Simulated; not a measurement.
# GaGe (F-43m): further runs

The runs below take GaGe through single point, equation of state, with LDA.

Program: an electronic-structure code. These are calculated values, not measurements. Logs are shortened: lines on timing, memory, paths and dates and some standing lists are left out, and cuts for length are marked.

## Step 1: The crystal as given

The structure is cubic, space group F-43m (No. 216). The conventional cell has a = 5.796 Å, b = 5.796 Å, c = 5.796 Å, α = 90.00°, β = 90.00°, γ = 90.00°. Around Ge (site symmetry -43m) lie 4 Ga at 2.51 Å. Around Ga (site symmetry -43m) lie 4 Ge at 2.51 Å.

The cell comes from a database or a generator and needn't be the stable form of this composition.

## Step 2: Single point, LDA, 22.87 Å³/atom (volume scaled by 0.94)

Contents of input.yaml:

```yaml
crystal:
  lattice:
    - [0.0, 2.8386877276, 2.8386877276]
    - [2.8386877276, 0.0, 2.8386877276]
    - [2.8386877276, 2.8386877276, 0.0]
  atoms:
    - { symbol: Ge, position: [0.0, 0.0, 0.0] }
    - { symbol: Ga, position: [0.25, 0.25, 0.25] }
hamiltonian:
  xc: lda
  pseudopotentials: { kind: paw }
kpoints:
  mp_grid: { grid: [8, 8, 8] }
scf:
  occupations: { method: fermi_dirac, width: 0.05 }
output:
  forces: true
  stress: true
  eigenvalues: true
```

Potentials or basis: built-in PAW.

On the command line:

```
$ dft run input.yaml --threads 2 --pin off --max-ram 5632MiB --backend cpu --events-out ev --progress --plain --runs-dir out
```

What it wrote:

```text
Warning: RAYON_NUM_THREADS=2 ignored (pool sized by the plan → 2); use --threads N
Engine: dft, aarch64-unknown-linux-gnu
Pseudopotentials: kind: paw
Pseudopotential: Ge, paw, valence charge 14, recommended cutoff 420 eV (normal), Ge.paw
Pseudopotential: Ga, paw, valence charge 13, recommended cutoff 420 eV (normal), Ga.paw
Functional definition: SPW92
  exchange = slater_x
  correlation = pw_c
Crystal: 2 atoms, lattice volume = 45.749 Å³
Basis set: ecut = 420 eV, 893 PW (Γ)
Bands: 18, of which v1, the nominal top of the filled ones, is band 14 counted from 1 (13 counted from 0)
Symmetry: 24 space group operations
Space group: F-43m (ITA 216), of the structure as read, at distance tolerance 3.6e-5 Å
k-points: 29 of 512 (time reversal used)
Non-local potential: Ge, projectors of the file, l = 0: 2, l = 1: 2, l = 2: 3, l = 3: 1
Non-local potential: Ga, projectors of the file, l = 0: 2, l = 1: 2, l = 2: 3, l = 3: 1
PAW form: soft (Blöchl's): semilocal exchange-correlation on the pseudo side does not see the compensation charge
PAW frozen core: Ge, regenerated for the run's functional, and the local potential with it (the file was generated under x = pbe(κ = 0.804, μ = 0.2195149727645171), c = pbe(β = 0.06672455060314922))
PAW frozen core: Ga, regenerated for the run's functional, and the local potential with it (the file was generated under x = pbe(κ = 0.804, μ = 0.2195149727645171), c = pbe(β = 0.06672455060314922))
PAW one-centre angular grid: Ge, 590 points (default); XC on 64 Gauss nodes
PAW one-centre angular grid: Ga, 590 points (default); XC on 64 Gauss nodes
Initial density: superposition of atomic densities (neutral atoms: chi_scale 0, normalization atom), corrected by the library's trained network
Initial wavefunctions: pseudopotential atomic-orbital guess
Functional: x = slater, c = lda
SCF iter   1: F=—  HF=-7922.338764 eV  |F-HF|=—  |Δ(HF+E_count)|=         —  Δρ=4.97e-3  dr2=3.92e-3  ethr=1.77e-3  ⟨swp⟩=6.0  Hψ=2502  notcnv=0
preconditioner: auto → LDOS  [insulator: Δε(μ)=0.264 eV  Ē_g=20.754 eV  σ=0.050 eV  W_gap=0.65  n_scr=14 (ndim 8)  ℏωp=28.5 eV  f_vac=0.043  D(μ)=1.07/eV (n_scr^D=8)  ε∞_Penn≈2.9  β→1.0]
SCF iter   2: F=—  HF=-7922.337194 eV  |F-HF|=—  |Δ(HF+E_count)|=   1.57e-3  Δρ=6.97e-4  dr2=9.37e-5  ethr=1.45e-5  ⟨swp⟩=2.0  Hψ=1049  notcnv=0
SCF iter   3: F=—  HF=-7922.337118 eV  |F-HF|=—  |Δ(HF+E_count)|=   7.60e-5  Δρ=7.12e-4  dr2=1.29e-4  ethr=3.47e-7  ⟨swp⟩=2.0  Hψ=910  notcnv=0
SCF iter   4: F=—  HF=-7922.336973 eV  |F-HF|=—  |Δ(HF+E_count)|=   1.45e-4  Δρ=2.33e-4  dr2=1.36e-5  ethr=3.47e-7  ⟨swp⟩=2.0  Hψ=901  notcnv=0
SCF iter   5: F=—  HF=-7922.336954 eV  |F-HF|=—  |Δ(HF+E_count)|=   1.89e-5  Δρ=8.57e-5  dr2=1.56e-6  ethr=5.05e-8  ⟨swp⟩=2.0  Hψ=903  notcnv=0
SCF iter   6: F=-7922.336952 eV  HF=-7922.336952 eV  |F-HF|=5.74e-8  |Δ(HF+E_count)|=   2.15e-6  Δρ=9.77e-6  dr2=3.51e-8  ethr=3.70e-10  ⟨swp⟩=3.3  Hψ=2214  notcnv=0
SCF 1 converged in 6 iterations: F = -7922.336952 eV  dr2 = 3.51e-8
SCF converged after 6 iterations
Free energy (F): -7922.336952 eV
Harris-Foulkes:  -7922.336952 eV  (|F-HF|=5.74e-8)
Internal energy: -7922.328648 eV  (E = F + TS)
E sigma→0 (E₀):  -7922.332800 eV
Entropy (-TS):   -0.008304 eV (-4.152 meV/atom)
Fermi energy:    6.697169 eV
--- Per-component energies (eV) ---
  E_band       = -234.077683
  E_kinetic    = 227.344644
  E_local      = -4564.157938  (includes V_loc(G=0)·N_el)
  E_nonlocal   = 844.729086
  E_hartree    = 2052.749026
  E_xc         = -144.235849
  E_vxc        = -123.835425  (∫ρ·V_xc dr)
  E_paw        = -3849.978249  (= ΣΔE_a)
  E_vpaw       = -723.664478  (= ΣTr[D̂ρ^β])
  E_aug_tail   = 0.000093  (compensation charges beyond the density's cutoff)
  E_ewald      = -2492.416267
  E_core_change = 3.636806  (= ΣΔE_core)
  E_smearing   = -0.008304  (= −TS)
  E_closure    = -0.000000  (closes the sum)
  Σ components = -7922.336952   (vs F -7922.336952, Δ=0.00e0)
--- Forces (eV/Å), atoms counted from 1 ---
  atom   1  Ge     0.00000000    -0.00000000    -0.00000000
  atom   2  Ga    -0.00000000     0.00000000    -0.00000000
  max |Σ_I F_I| component: 3.70e-17 eV/Å
--- Stress (GPa, compression-positive) ---
       -1.142351      -0.000000      -0.000000
        0.000000      -1.142351      -0.000000
        0.000000      -0.000000      -1.142351
  P = ⅓ Tr σ = -1.1424 GPa (-11.424 kbar)
--- Band table (eV; the first three rows and the last of 29) ---
  k-point 0: bands = ["-17.3280", "-17.3280", "-17.3280", "-17.3044", "-17.3044", "-7.7490", "-7.7490", "-7.7490", "-7.6773", "-7.6773", "-4.2168", "8.5141", "8.5141", "8.5141", "9.1804", "11.1823", "11.1823", "11.1823"]
  k-point 1: bands = ["-17.3280", "-17.3275", "-17.3275", "-17.3043", "-17.3043", "-7.7541", "-7.7458", "-7.7458", "-7.6777", "-7.6777", "-4.0225", "6.4006", "8.1839", "8.1839", "9.8637", "11.6208", "11.6208", "12.0908"]
  k-point 2: bands = ["-17.3279", "-17.3264", "-17.3264", "-17.3039", "-17.3039", "-7.7664", "-7.7387", "-7.7387", "-7.6777", "-7.6777", "-3.4599", "4.0103", "7.6376", "7.6376", "9.4390", "12.1983", "12.1983", "14.1475"]
  k-point 28: bands = ["-17.3276", "-17.3260", "-17.3212", "-17.3051", "-17.3016", "-7.7960", "-7.7200", "-7.7099", "-7.6872", "-7.6765", "-0.8597", "0.8682", "4.3819", "4.4906", "12.6412", "12.7785", "13.0937", "13.2893"]
```

Wall time 1.4 s (2 threads of Arm Neoverse V1, shared host); peak memory 0.32 GiB.

Results:

```yaml
Free_energy: -7922.3370 eV
Pressure: -1.1 GPa
Band_gap_on_the_k_mesh: none (metal or under the smearing width)
```

Caveat: the PAW data sets come from PBE, with cores solved anew for the run's functional, which leaves a small shift of forces and pressure.

## Step 3: Single point, LDA, 23.36 Å³/atom (volume scaled by 0.96)

Edit input.yaml of step 2 so:

```diff
@@ -2,5 +2,5 @@
   lattice:
-    - [0.0, 2.8386877276, 2.8386877276]
-    - [2.8386877276, 0.0, 2.8386877276]
-    - [2.8386877276, 2.8386877276, 0.0]
+    - [0.0, 2.8586791449, 2.8586791449]
+    - [2.8586791449, 0.0, 2.8586791449]
+    - [2.8586791449, 2.8586791449, 0.0]
   atoms:
```

Potentials or basis: built-in PAW.

On the command line:

```
$ dft run input.yaml --threads 2 --pin off --max-ram 5632MiB --backend cpu --events-out ev --progress --plain --runs-dir out
```

It took 1.5 s on 2 threads of Arm Neoverse V1, shared host; peak memory 0.32 GiB.

The run converged. Its results:

| Quantity | Value |
| --- | --- |
| Free energy | -7922.3266 eV |
| Pressure | -2.3 GPa |
| Band gap on the k mesh | none (metal or under the smearing width) |

Caveat: the PAW data sets come from PBE, with cores solved anew for the run's functional, which leaves a small shift of forces and pressure.

## Step 4: Single point, LDA, 23.85 Å³/atom (volume scaled by 0.98)

Edit input.yaml of step 3 so:

```diff
@@ -2,5 +2,5 @@
   lattice:
-    - [0.0, 2.8586791449, 2.8586791449]
-    - [2.8586791449, 0.0, 2.8586791449]
-    - [2.8586791449, 2.8586791449, 0.0]
+    - [0.0, 2.8783947965, 2.8783947965]
+    - [2.8783947965, 0.0, 2.8783947965]
+    - [2.8783947965, 2.8783947965, 0.0]
   atoms:
```

On the command line:

```
$ dft run input.yaml --threads 2 --pin off --max-ram 5632MiB --backend cpu --events-out ev --progress --plain --runs-dir out
```

It took 1.5 s on 2 threads of Arm Neoverse V1, shared host; peak memory 0.32 GiB.

It converged, with:

```
Free energy            : -7922.3098 eV
Pressure               : -3.2 GPa
Band gap on the k mesh : none (metal or under the smearing width)
```

Caveat: the PAW data sets come from PBE, with cores solved anew for the run's functional, which leaves a small shift of forces and pressure.

## Step 5: Single point, LDA, 24.33 Å³/atom

Edit input.yaml of step 4 so:

```diff
@@ -2,5 +2,5 @@
   lattice:
-    - [0.0, 2.8783947965, 2.8783947965]
-    - [2.8783947965, 0.0, 2.8783947965]
-    - [2.8783947965, 2.8783947965, 0.0]
+    - [0.0, 2.897844, 2.897844]
+    - [2.897844, 0.0, 2.897844]
+    - [2.897844, 2.897844, 0.0]
   atoms:
@@ -19 +19,5 @@
   eigenvalues: true
+  write_density: true
+  write_potential: true
+  elf: true
+  volumetric_format: npy
```

On the command line:

```
$ dft run input.yaml --threads 2 --pin off --max-ram 5632MiB --backend cpu --events-out ev --progress --plain --runs-dir out
```

Run time: 2 s. Hardware: 2 threads of Arm Neoverse V1, shared host; peak memory 0.33 GiB.

It converged, with:

| Property | Result |
| --- | --- |
| Free energy | -7922.2874 eV |
| Pressure | -4.1 GPa |
| Band gap on the k mesh | none (metal or under the smearing width) |

Caveat: the PAW data sets come from PBE, with cores solved anew for the run's functional, which leaves a small shift of forces and pressure.

## Step 6: Single point, LDA, 24.82 Å³/atom (volume scaled by 1.02)

Edit input.yaml of step 5 so:

```diff
@@ -2,5 +2,5 @@
   lattice:
-    - [0.0, 2.897844, 2.897844]
-    - [2.897844, 0.0, 2.897844]
-    - [2.897844, 2.897844, 0.0]
+    - [0.0, 2.9170355792, 2.9170355792]
+    - [2.9170355792, 0.0, 2.9170355792]
+    - [2.9170355792, 2.9170355792, 0.0]
   atoms:
```

Potentials or basis: built-in PAW.

On the command line:

```
$ dft run input.yaml --threads 2 --pin off --max-ram 5632MiB --backend cpu --events-out ev --progress --plain --runs-dir out
```

It took 2.1 s on 2 threads of Arm Neoverse V1, shared host; peak memory 0.33 GiB.

Results (log left out):

* Free energy: -7922.2601 eV
* Pressure: -4.9 GPa
* Band gap on the k mesh: none (metal or under the smearing width)

Caveat: the PAW data sets come from PBE, with cores solved anew for the run's functional, which leaves a small shift of forces and pressure.

## Step 7: Single point, LDA, 25.31 Å³/atom (volume scaled by 1.04)

Edit input.yaml of step 6 so:

```diff
@@ -2,5 +2,5 @@
   lattice:
-    - [0.0, 2.9170355792, 2.9170355792]
-    - [2.9170355792, 0.0, 2.9170355792]
-    - [2.9170355792, 2.9170355792, 0.0]
+    - [0.0, 2.9359778994, 2.9359778994]
+    - [2.9359778994, 0.0, 2.9359778994]
+    - [2.9359778994, 2.9359778994, 0.0]
   atoms:
```

On the command line:

```
$ dft run input.yaml --threads 2 --pin off --max-ram 5632MiB --backend cpu --events-out ev --progress --plain --runs-dir out
```

Wall time 2.1 s (2 threads of Arm Neoverse V1, shared host); peak memory 0.33 GiB.

It converged, with:

| Property | Result |
| --- | --- |
| Free energy | -7922.2284 eV |
| Pressure | -5.5 GPa |
| Band gap on the k mesh | none (metal or under the smearing width) |

Caveat: the PAW data sets come from PBE, with cores solved anew for the run's functional, which leaves a small shift of forces and pressure.

## Step 8: Single point, LDA, 25.79 Å³/atom (volume scaled by 1.06)

Edit input.yaml of step 7 so:

```diff
@@ -2,5 +2,5 @@
   lattice:
-    - [0.0, 2.9359778994, 2.9359778994]
-    - [2.9359778994, 0.0, 2.9359778994]
-    - [2.9359778994, 2.9359778994, 0.0]
+    - [0.0, 2.9546788998, 2.9546788998]
+    - [2.9546788998, 0.0, 2.9546788998]
+    - [2.9546788998, 2.9546788998, 0.0]
   atoms:
```

On the command line:

```
$ dft run input.yaml --threads 2 --pin off --max-ram 5632MiB --backend cpu --events-out ev --progress --plain --runs-dir out
```

Run time: 2.6 s. Hardware: 2 threads of Arm Neoverse V1, shared host; peak memory 0.33 GiB.

Results (log left out):

```
Free energy            : -7922.1929 eV
Pressure               : -6.1 GPa
Band gap on the k mesh : none (metal or under the smearing width)
```

Caveat: the PAW data sets come from PBE, with cores solved anew for the run's functional, which leaves a small shift of forces and pressure.

## Step 9: Equation of state, LDA

Potentials or basis: built-in PAW.

No new run: the results of the series are fitted here.

Results:

```yaml
Equilibrium_volume: "22.43 Å³/atom (rough: see the caveat)"
Bulk_modulus: 61 GPa (rough)
```

Energy against volume, from the lowest point:
| volume (Å³/atom) | energy (meV/atom) |
| --- | --- |
| 22.875 | 0.00 |
| 23.361 | 5.20 |
| 23.848 | 13.57 |
| 24.335 | 24.77 |
| 24.821 | 38.43 |
| 25.308 | 54.28 |
| 25.795 | 72.04 |

Caveat: the minimum lies near or beyond the end of the volumes run.
